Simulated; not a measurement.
# SiNi: stress in a strained cell

Aim: deform SiNi (equal xx and yy strain of +2 %) and compute stress, forces and field gradients with LAPW, PAW and all-electron datasets made for the crystal.

Method: DFT PBE, scalar-relativistic.

## (1) Starting point

Symmetry: Pmmn, No. 59, orthorhombic system. Conventional cell: a = 3.027 Å, b = 3.273 Å, c = 4.698 Å, α = 90.00°, β = 90.00°, γ = 90.00°. Si (site symmetry mm2) has 6 Ni at 2.34 to 2.40 Å and 4 Si at 2.68 Å as nearest neighbours. Ni (site symmetry mm2) is surrounded by 6 Si at 2.34 to 2.40 Å and 4 Ni at 2.67 Å.

Coordinates:

```cif
data_structure
_symmetry_space_group_name_H-M 'P 1'
_symmetry_Int_Tables_number 1
_cell_length_a 3.0266
_cell_length_b 3.2735
_cell_length_c 4.6978
_cell_angle_alpha 90.000
_cell_angle_beta 90.000
_cell_angle_gamma 90.000
_cell_volume 46.54
loop_
_atom_site_label
_atom_site_type_symbol
_atom_site_fract_x
_atom_site_fract_y
_atom_site_fract_z
_atom_site_occupancy
Si1 Si 0.50000 0.50000 0.84230 1
Si2 Si 0.00000 0.00000 0.15770 1
Ni1 Ni 0.50000 0.50000 0.34422 1
Ni2 Ni 0.00000 0.00000 0.65578 1
```

Atoms are numbered in the order of the input: Si1, Si2, Ni3, Ni4.

## (2) After the deformation

Space group Pmmn before, Pmmn after.

## (3) LAPW, all electrons

Contents of input.yaml:

```yaml
crystal:
  lattice:
    - [3.0871524, 0.0, 0.0]
    - [0.0, 3.33897, 0.0]
    - [0.0, 0.0, 4.69776]
  atoms:
    - { symbol: Si, position: [0.5, 0.5, 0.8423] }
    - { symbol: Si, position: [0.0, 0.0, 0.1577] }
    - { symbol: Ni, position: [0.5, 0.5, 0.34422], spin: 1.5 }
    - { symbol: Ni, position: [0.0, 0.0, 0.65578], spin: 1.5 }
magnetization:
  spin_polarized: true
kpoints:
  mp_grid: { grid: [11, 10, 7] }
  band_path:
    path:
      - [0.0, 0.0, 0.0]
      - [0.5, 0.0, 0.0]
      - [0.5, 0.5, 0.0]
      - [0.0, 0.5, 0.0]
      - [0.0, 0.0, 0.0]
      - [0.0, 0.0, 0.5]
      - [0.5, 0.0, 0.5]
      - [0.5, 0.5, 0.5]
      - [0.0, 0.5, 0.5]
    npoints: 5
scf:
  occupations: { method: fermi_dirac, width: 0.05 }
hamiltonian:
  xc: pbe
  pseudopotentials: { kind: all_electron, lapw: { basis_error: 0.001 } }
output:
  forces: true
  stress: true
  eigenvalues: true
```

On the command line:

```
$ dft run input.yaml --threads 1 --pin off --max-ram 6144MiB --backend cpu --events-out ev --progress --plain --runs-dir out
```

Output (excerpt; [...] marks lines left out):

```text
LAPW: plane waves up to 8.778 Å⁻¹, error target 1.0e-3 eV per atom; small_component_spin mean_spin; Si in spheres of 1.066 Å, 12 of its electrons in bands, Dirac shells []; Ni in spheres of 1.274 Å, 18 of its electrons in bands, Dirac shells []
[...]
Pseudopotentials: kind: all_electron
Pseudopotential: Si, LAPW, valence charge 12, Koelling and Harmon's equation, gaussian nucleus
Pseudopotential: Ni, LAPW, valence charge 18, Koelling and Harmon's equation, gaussian nucleus
Functional definition: PBE
[...]
Crystal: 4 atoms, lattice volume = 48.424 Å³
Basis set: ecut = 293.55625478326385 eV, 565 PW (Γ), exchange–correlation at level 2
Bands: 38, of which v1, the nominal top of the filled ones, is band 30 counted from 1 (29 counted from 0)
Symmetry: 8 space group operations
Space group: Pmmn (ITA 59), of the structure as read, at distance tolerance 3.6e-5 Å
Magnetic group: BNS 59.405 (UNI 503), of the structure as read, at distance tolerance 3.6e-5 Å
k-points: 144 of 770
[...]
Starting moments: Σ|m| = 3 μB on 2 of 4 sites
[...]
SCF iter   1: F=—  HF=-98552.591307 eV  |F-HF|=—  |Δ(HF+E_count)|=         —  Δρ=5.75e-2 (↑3.70e-2 ↓5.75e-2)  dr2=1.24e0  dr2_m=8.69e-1  M=0.232 μB ∫|m|=0.424 μB  β_m=0.30  ethr=2.06e-3  ⟨swp⟩=2.0  Hψ=72137  notcnv=0
[...]
spin=Collinear: Kerker preconditioning applied to the charge; magnetization (m = ρ↑ − ρ↓) channel mixes plain (no charge-response kernel on spin).
[...]
the basis was enlarged: its passes take 1.2 MiB over the memory plan, 2 of 2 planned eigensolver slots
[...]
SCF iter  13: F=-98552.032554 eV  HF=-98552.032554 eV  |F-HF|=5.82e-11  |Δ(HF+E_count)|=  1.02e-10  Δρ=5.94e-8 (↑5.94e-8 ↓5.66e-8)  dr2=6.60e-12  dr2_m=2.76e-14  M=0.000 μB ∫|m|=0.000 μB  ethr=2.74e-12 (applied; sched 1.00e-12)  ⟨swp⟩=2.0  Hψ=29466  notcnv=0
[...]
WARN: the starting moments were not kept: the SCF closed with an absolute magnetisation of 4.7e-7 μB, where they sum to 3 μB in size (2 sites). That is at most 0.1 of that sum. Measured as dr2_m measures the in/out step, that magnetisation stands 6.8e-15 eV from none, at or under the [...]
NSCF: frozen V_eff on 41 k-points
SCF converged after 13 iterations
Magnetization: 0.0000 μB (30.0000 up, 30.0000 down)
Absolute magnetization: 0.0000 μB (∫|ρ↑−ρ↓|)
Spin contamination: 0.0000 ħ² per cell (⟨S²⟩ above its minimum at these occupations)
Per-site moments (μB) at R_I (Å): [(1.229781698697252e-8, 1.0659724117244578), (1.229781698697252e-8, 1.0659724117244578), (6.430672172541563e-8, 1.2738878542089067), (6.430672172541563e-8, 1.2738878542089067)]
Free energy (F): -98552.032554 eV
[...]
E sigma→0 (E₀):  -98552.026566 eV
Entropy (-TS):   -0.011976 eV (-2.994 meV/atom)
Fermi energy:    15.991699 eV
[...]
--- Forces (eV/Å), atoms counted from 1 ---
  atom   1  Si     0.00000000     0.00000000     0.03126135
  atom   2  Si     0.00000000     0.00000000    -0.03126135
  atom   3  Ni     0.00000000     0.00000000    -0.14142692
  atom   4  Ni     0.00000000     0.00000000     0.14142692
[...]
--- Stress (GPa, compression-positive) ---
       -5.349597       0.000000       0.000000
        0.000000      -6.185840       0.000000
        0.000000       0.000000      -3.168456
  P = ⅓ Tr σ = -4.9013 GPa (-49.013 kbar)
--- Band table (eV; the first three rows and the last of 288) ---
[...]
```

Run time: 3.2 min. Hardware: 1 thread of Arm Neoverse V2, shared host; peak memory 1.3 GiB.

This run gives: pressure -4.90 GPa; no gap; largest force 0.141 eV/Å; the start moments died away.

## (4) PAW on the default files

Contents of input.yaml:

```yaml
crystal:
  lattice:
    - [3.0871524, 0.0, 0.0]
    - [0.0, 3.33897, 0.0]
    - [0.0, 0.0, 4.69776]
  atoms:
    - { symbol: Si, position: [0.5, 0.5, 0.8423] }
    - { symbol: Si, position: [0.0, 0.0, 0.1577] }
    - { symbol: Ni, position: [0.5, 0.5, 0.34422], spin: 1.5 }
    - { symbol: Ni, position: [0.0, 0.0, 0.65578], spin: 1.5 }
magnetization:
  spin_polarized: true
kpoints:
  mp_grid: { grid: [11, 10, 7] }
scf:
  occupations: { method: fermi_dirac, width: 0.05 }
hamiltonian:
  xc: pbe
  pseudopotentials: { kind: paw }
output:
  forces: true
  stress: true
  eigenvalues: true
  efg: { contact_densities: true }
```

On the command line:

```
$ dft run input.yaml --threads 1 --pin off --max-ram 6144MiB --backend cpu --events-out ev --progress --plain --runs-dir out
```

Output:

```text
Engine: dft
Pseudopotentials: kind: paw
Pseudopotential: Si, paw, valence charge 4, recommended cutoff 420 eV (normal)
Pseudopotential: Ni, paw, valence charge 18, recommended cutoff 420 eV (normal)
[... 1 set-up line as earlier in the session ...]
  parameter kappa = 0.804
  parameter beta = 0.06672455060314922
  exchange = pbe_x(kappa = kappa, mu = beta*pi^2/3)
  correlation = pbe_c(beta = beta)
Crystal: 4 atoms, lattice volume = 48.424 Å³
Basis set: ecut = 420 eV, 959 PW (Γ), exchange–correlation on 48×48×64 points (8 copies of the dense FFT grid, shifted against one another)
Bands: 29, of which v1, the nominal top of the filled ones, is band 22 counted from 1 (21 counted from 0)
[... 2 set-up lines as earlier in the session ...]
Magnetic group: BNS 59.405 (UNI 503), of the structure as read, at distance tolerance 3.6e-5 Å
k-points: 144 of 770
Non-local potential: Si, projectors of the file, l = 0: 2, l = 1: 2, l = 2: 2
Non-local potential: Ni, projectors of the file, l = 0: 3, l = 1: 2, l = 2: 3, l = 3: 1
PAW form: soft (Blöchl's): semilocal exchange-correlation on the pseudo side does not see the compensation charge
PAW one-centre angular grid: Si, 110 points (default); XC on 64 Gauss nodes
PAW one-centre angular grid: Ni, 590 points (default); XC on 64 Gauss nodes
Initial density: superposition of atomic densities (chi_scale 0.1, normalization cell)
Starting moments: Σ|m| = 3 μB on 2 of 4 sites
Initial wavefunctions: pseudopotential atomic-orbital guess
Functional: x = pbe(κ = 0.804, μ = 0.2195149727645171), c = pbe(β = 0.06672455060314922)
iter 1 solved again at ethr=2.39e-3 eV; its pass at ethr=3.10e-3 eV (dr2=1.05e0 eV) is discarded
SCF iter   1: F=—  HF=-12950.820494 eV  |F-HF|=—  |Δ(HF+E_count)|=         —  Δρ=1.54e-1 (↑1.54e-1 ↓1.10e-1)  dr2=1.06e0  dr2_m=7.53e0  M=0.115 μB ∫|m|=0.373 μB  β_m=0.30  ethr=2.39e-3  ⟨swp⟩=1.0  Hψ=43601  notcnv=0
Mixer restart at iter 1: flushing history
preconditioner: auto → Kerker (q_TF=auto, 2.685 Å⁻¹)  [metal: Δε(μ)=0.019 eV  Ē_g=7.989 eV  σ=0.050 eV  W_gap=0.09  n_scr=16 (ndim 8)  ℏωp=28.2 eV  f_vac=0.000  D(μ)=1.04/eV (n_scr^D=4)]
spin=Collinear: Kerker preconditioning applied to the charge; magnetization (m = ρ↑ − ρ↓) channel mixes plain (no charge-response kernel on spin).
SCF iter   2: F=—  HF=-12950.480152 eV  |F-HF|=—  |Δ(HF+E_count)|=   3.40e-1  Δρ=1.11e-1 (↑7.83e-2 ↓1.11e-1)  dr2=8.04e-1  dr2_m=3.87e0  M=0.125 μB ∫|m|=0.296 μB  β_m=0.59  ethr=2.39e-3  ⟨swp⟩=2.5  Hψ=13253  notcnv=0
SCF iter   3: F=—  HF=-12953.173720 eV  |F-HF|=—  |Δ(HF+E_count)|=    2.69e0  Δρ=6.15e-2 (↑6.15e-2 ↓1.52e-2)  dr2=7.14e-1  dr2_m=5.17e-1  M=0.051 μB ∫|m|=0.138 μB  β_m=0.62  ethr=1.83e-3  ⟨swp⟩=3.0  Hψ=20095  notcnv=0  defer=404
SCF iter   4: F=—  HF=-12952.932836 eV  |F-HF|=—  |Δ(HF+E_count)|=   2.41e-1  Δρ=2.13e-2 (↑1.50e-2 ↓2.13e-2)  dr2=6.78e-1  dr2_m=4.99e-3  M=0.003 μB ∫|m|=0.033 μB  β_m=0.67  ethr=1.62e-3  ⟨swp⟩=2.6  Hψ=17051  notcnv=0  defer=411
SCF iter   5: F=—  HF=-12952.831424 eV  |F-HF|=—  |Δ(HF+E_count)|=   1.01e-1  Δρ=4.32e-3 (↑2.82e-3 ↓4.32e-3)  dr2=1.25e-2  dr2_m=4.79e-4  M=-0.004 μB ∫|m|=0.004 μB  β_m=0.83  ethr=1.54e-3  ⟨swp⟩=2.1  Hψ=12152  notcnv=0  defer=410
SCF iter   6: F=—  HF=-12952.838960 eV  |F-HF|=—  |Δ(HF+E_count)|=   7.54e-3  Δρ=2.19e-3 (↑2.19e-3 ↓1.63e-3)  dr2=3.65e-3  dr2_m=4.03e-5  M=0.001 μB ∫|m|=0.003 μB  β_m=0.92  ethr=2.84e-5  ⟨swp⟩=2.2  Hψ=15101  notcnv=0  defer=406
SCF iter   7: F=—  HF=-12952.839486 eV  |F-HF|=—  |Δ(HF+E_count)|=   5.26e-4  Δρ=5.15e-4 (↑5.15e-4 ↓3.90e-4)  dr2=2.51e-4  dr2_m=1.99e-6  M=0.000 μB ∫|m|=0.001 μB  β_m=0.96  ethr=8.29e-6  ⟨swp⟩=2.0  Hψ=11836  notcnv=0  defer=410
SCF iter   8: F=—  HF=-12952.839519 eV  |F-HF|=—  |Δ(HF+E_count)|=   3.29e-5  Δρ=6.78e-5 (↑6.78e-5 ↓6.67e-5)  dr2=7.40e-6  dr2_m=3.10e-9  M=0.000 μB ∫|m|=0.000 μB  β_m=0.98  ethr=5.70e-7  ⟨swp⟩=2.0  Hψ=11434  notcnv=0  defer=410
SCF iter   9: F=—  HF=-12952.839533 eV  |F-HF|=—  |Δ(HF+E_count)|=   1.46e-5  Δρ=1.29e-5 (↑1.11e-5 ↓1.29e-5)  dr2=2.40e-7  dr2_m=6.21e-10  M=-0.000 μB ∫|m|=0.000 μB  β_m=0.98  ethr=1.68e-8  ⟨swp⟩=2.1  Hψ=11957  notcnv=0  defer=410
SCF iter  10: F=—  HF=-12952.839533 eV  |F-HF|=—  |Δ(HF+E_count)|=   4.66e-8  Δρ=9.79e-6 (↑9.30e-6 ↓9.79e-6)  dr2=1.54e-7  dr2_m=3.22e-11  M=-0.000 μB ∫|m|=0.000 μB  β_m=0.99  ethr=5.45e-10  ⟨swp⟩=2.4  Hψ=13365  notcnv=0  defer=410
SCF iter  11: F=—  HF=-12952.839533 eV  |F-HF|=—  |Δ(HF+E_count)|=  1.82e-11  Δρ=3.79e-6 (↑3.79e-6 ↓3.52e-6)  dr2=2.05e-8  dr2_m=9.98e-12  M=-0.000 μB ∫|m|=0.000 μB  β_m=0.99  ethr=3.50e-10  ⟨swp⟩=1.2  Hψ=8782  notcnv=0  defer=410
SCF iter  12: F=-12952.839533 eV  HF=-12952.839533 eV  |F-HF|=2.55e-9  |Δ(HF+E_count)|=   1.67e-9  Δρ=1.33e-6 (↑1.28e-6 ↓1.33e-6)  dr2=2.65e-9  dr2_m=3.70e-13  M=-0.000 μB ∫|m|=0.000 μB  ethr=4.65e-11  ⟨swp⟩=7.1  Hψ=33131  notcnv=0
SCF 1 converged in 12 iterations: F = -12952.839533 eV  dr2 = 2.65e-9
WARN: the starting moments were not kept: the SCF closed with an absolute magnetisation of 8.3e-7 μB, where they sum to 3 μB in size (2 sites). That is at most 0.1 of that sum. Measured as dr2_m measures the in/out step, that magnetisation stands 3.3e-13 eV from none, at or under the dr2_threshold of 1.0e-7 eV: it is no larger than a step whose dr2_m would equal this threshold. The system may hold no moment; this SCF shows only that its start led to no more than that. To try another start: raise the starting moments (crystal.atoms[].spin, magnetization.per_species, magnetization.initial_magnetization, or on a non-collinear deck that types none of these the spinor_matrix: blocks that start its atoms; where the total moment is fixed, keep their sum and leave initial_magnetization as it is; typed ones take the place of any that the run laid by itself, positive ones on a crystal's lanthanoids without a Hubbard term where scf.initial_density.shell_occupations: [] is typed) or, if the notice of its spin-set hold's release reads "site moments contracting" or "site moments show no strong build", lengthen the hold (scf.mixing.spin_hold: { on: { confirm: 4 } }). Each may lead to a state that holds a moment. A second SCF, from the converged charge density, with the starting moments and any scf.initial_density.shell_occupations laid on it anew, would have followed, and was not run: the deck does not ask for one (magnetization.retry_lost_moments is false, the default). To let it run, set magnetization.retry_lost_moments: true and run the deck again, where that key's refused combinations let it; where memory then withholds it, that run's warning says so.
SCF converged after 12 iterations
Magnetization: -0.0000 μB (22.0000 up, 22.0000 down)
Absolute magnetization: 0.0000 μB (∫|ρ↑−ρ↓|, with the PAW one-centre terms)
Spin contamination: 0.0000 ħ² per cell (⟨S²⟩ above its minimum at these occupations)
Per-site moments (μB) at R_I (Å): [(2.8237920505214246e-8, 0.9651923740799999), (2.8237920907121642e-8, 0.96519237408), (-1.9766085796885444e-7, 0.9651923740799999), (-1.9766085832270502e-7, 0.96519237408)]
Free energy (F): -12952.839533 eV
Harris-Foulkes:  -12952.839533 eV  (|F-HF|=2.55e-9)
Internal energy: -12952.827546 eV  (E = F + TS)
E sigma→0 (E₀):  -12952.833540 eV
Entropy (-TS):   -0.011987 eV (-2.997 meV/atom)
Fermi energy:    14.911869 eV
--- Per-component energies (eV) ---
  E_band       = -640.196559
  E_kinetic    = 653.565420
  E_local      = -9044.933603  (includes V_loc(G=0)·N_el)
  E_nonlocal   = 1321.793275
  E_hartree    = 3903.607278
  E_xc         = -283.348777
  E_vxc        = -316.847093  (∫ρ·V_xc dr)
  E_paw        = -4287.526252  (= ΣΔE_a)
  E_vpaw       = -1060.996616  (= ΣTr[D̂ρ^β])
  E_aug_tail   = 0.001064  (compensation charges beyond the density's cutoff)
  E_ewald      = -5215.985951
  E_smearing   = -0.011987  (= −TS)
  E_closure    = 0.000000  (closes the sum)
  Σ components = -12952.839533   (vs F -12952.839533, Δ=0.00e0)
--- Forces (eV/Å), atoms counted from 1 ---
  atom   1  Si     0.00000000     0.00000000     0.03198962
  atom   2  Si     0.00000000     0.00000000    -0.03198962
  atom   3  Ni     0.00000000     0.00000000    -0.14434535
  atom   4  Ni     0.00000000     0.00000000     0.14434535
  max |Σ_I F_I| component: 0.00e0 eV/Å
--- Stress (GPa, compression-positive) ---
       -5.343354       0.000000       0.000000
        0.000000      -6.195151       0.000000
        0.000000       0.000000      -3.134956
  P = ⅓ Tr σ = -4.8912 GPa (-48.912 kbar)
--- PAW observables at the nuclei: V_zz in 10²¹ V/m², potentials from the cell's mean, atoms counted from 1 ---
  atom   1  Si V_zz =    -3.832025   η = 0.4122   by run symmetry: allowed
            electrostatic potential = -1365.605362 V   contact ρ = 12811.771361 e/Å³   contact ρ_s (e/Å³): all electrons -0.000000, valence -0.000001
  atom   2  Si V_zz =    -3.832025   η = 0.4122   by run symmetry: allowed
            electrostatic potential = -1365.605362 V   contact ρ = 12811.771361 e/Å³   contact ρ_s (e/Å³): all electrons -0.000000, valence -0.000001
  atom   3  Ni V_zz =    -0.645342   η = 0.7015   by run symmetry: allowed
            electrostatic potential = -3573.028849 V   contact ρ = 130402.307395 e/Å³   contact ρ_s (e/Å³): all electrons +0.000001, valence +0.000000
  atom   4  Ni V_zz =    -0.645342   η = 0.7015   by run symmetry: allowed
            electrostatic potential = -3573.028849 V   contact ρ = 130402.307395 e/Å³   contact ρ_s (e/Å³): all electrons +0.000001, valence +0.000000
--- Band table (eV; the first three rows and the last of 288) ---
  k-point 0 ↑: bands = ["-88.8894", "-88.8823", "-49.4182", "-49.3970", "-49.2783", "-49.2480", "-49.2117", "-49.1868", "1.4857", "7.1505", "8.8301", "11.0610", "11.5781", "12.1055", "12.2497", "12.4286", "12.4907", "12.5563", "12.7324", "13.0725", "13.1176", "13.7867", "15.5170", "17.6062", "19.9016", "20.1115", "21.4446", "22.2825", "22.9720"]
  k-point 1 ↑: bands = ["-88.8894", "-88.8823", "-49.4181", "-49.3972", "-49.2783", "-49.2480", "-49.2116", "-49.1869", "1.5968", "6.5221", "9.1848", "11.1013", "11.5286", "12.1000", "12.2579", "12.3808", "12.4421", "12.5197", "12.6589", "13.1086", "13.5839", "14.1155", "15.7581", "17.5143", "19.4705", "19.8733", "20.9281", "21.6946", "23.6586"]
  k-point 2 ↑: bands = ["-88.8894", "-88.8823", "-49.4180", "-49.3974", "-49.2783", "-49.2480", "-49.2116", "-49.1869", "1.8983", "5.4955", "9.5986", "11.1963", "11.4152", "12.0851", "12.2437", "12.2770", "12.3937", "12.4046", "12.5200", "13.0878", "14.8689", "15.0246", "16.3800", "17.3101", "18.2883", "19.8135", "19.8859", "20.6710", "24.0281"]
  k-point 143 ↓: bands = ["-88.8853", "-88.8853", "-49.4069", "-49.4069", "-49.2705", "-49.2705", "-49.2032", "-49.2032", "7.5145", "7.5145", "8.6984", "8.6984", "10.3118", "10.3118", "11.4865", "11.4865", "12.3667", "12.3667", "13.0252", "13.0252", "13.4391", "13.4391", "14.7337", "14.7337", "15.8652", "15.8652", "22.7031", "22.7031", "23.6938"]
```

Wall time 30 s (1 thread of Arm Neoverse V2, shared host); peak memory 0.6 GiB.

Read from it: pressure -4.89 GPa; no gap; largest force 0.144 eV/Å; the start moments died away; Vzz Si1 -3.83 (η = 0.41), Ni3 -0.65 (η = 0.70) (10²¹ V/m²).

(Continued in part 2 of 2.)
